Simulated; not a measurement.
**CS2: the effect of target pressure**

Crystal: CS2.

```
CELL_PARAMETERS angstrom
3.64579 -2.99431 0.00000
3.64579 2.99431 0.00000
0.00000 0.00000 9.85126
ATOMIC_POSITIONS crystal
S 0.18152 0.81848 0.88687
S 0.31848 0.68152 0.38687
S 0.68152 0.31848 0.61313
S 0.81848 0.18152 0.11313
C 0.50000 0.50000 0.50000
C 0.00000 0.00000 0.00000
```

The cell comes from a database or a generator and needn't be the stable form of this composition.

Alike in all runs:

| Quantity | Value |
| --- | --- |
| Program | unnamed code |
| Task | relaxation of cell and atoms |
| Functional | PBEsol |
| Potentials or basis | built-in PAW |
| Cutoff | 420 eV (not typed: the program's choice for these potentials) |
| k mesh | 6 × 6 × 3 |
| Occupations | fermi-dirac, width 0.05 eV |
| Spin | no spin polarisation |

Each run relaxes the cell or the atoms first.

```csv
target pressure,relaxed volume (Å³/atom),gap on the mesh (eV)
0 GPa,27.53,2.91
2 GPa,20.95,2.20
5 GPa,18.26,1.65
10 GPa,16.05,0.97
20 GPa,13.63,none
30 GPa,?,?
```

Problem. What does the run with target pressure 30 GPa give?

Solution. Relaxed volume 12.04 Å³/atom; gap on the mesh none.

Worked out: A parabola through the other rows of the relaxed volume, of slope 1.44 Å³/atom per GPa there, extrapolates to 23.18 Å³/atom, against the run's 12.04.

Caveats: the volume moved by over 15 %; the plane-wave basis is chosen anew once the cell has moved, so the energies of steps on either side of that aren't comparable; the PAW data sets come from PBE, with cores solved anew for the run's functional, which leaves a small shift of forces and pressure; odd divisions of the mesh miss points on the zone boundary, where band edges often lie, so the gap on the mesh can be too wide (some runs).

A k mesh can miss the band edges.

A gap of «none» marks a metal or a gap under the smearing width.

Run times: 6 timed runs behind this (PBEsol cell relaxation; inputs of 6 atoms) needed 97 s to 2.3 min of wall time each (median 1.9 min), on one thread of Intel Xeon at 2.3 GHz. Launch command: `dft run input.yaml --threads 1 --pin off --max-ram 3584MiB --backend cpu --events-out ev --progress --plain --runs-dir out`. The hosts were shared with other jobs. The program was a development build.
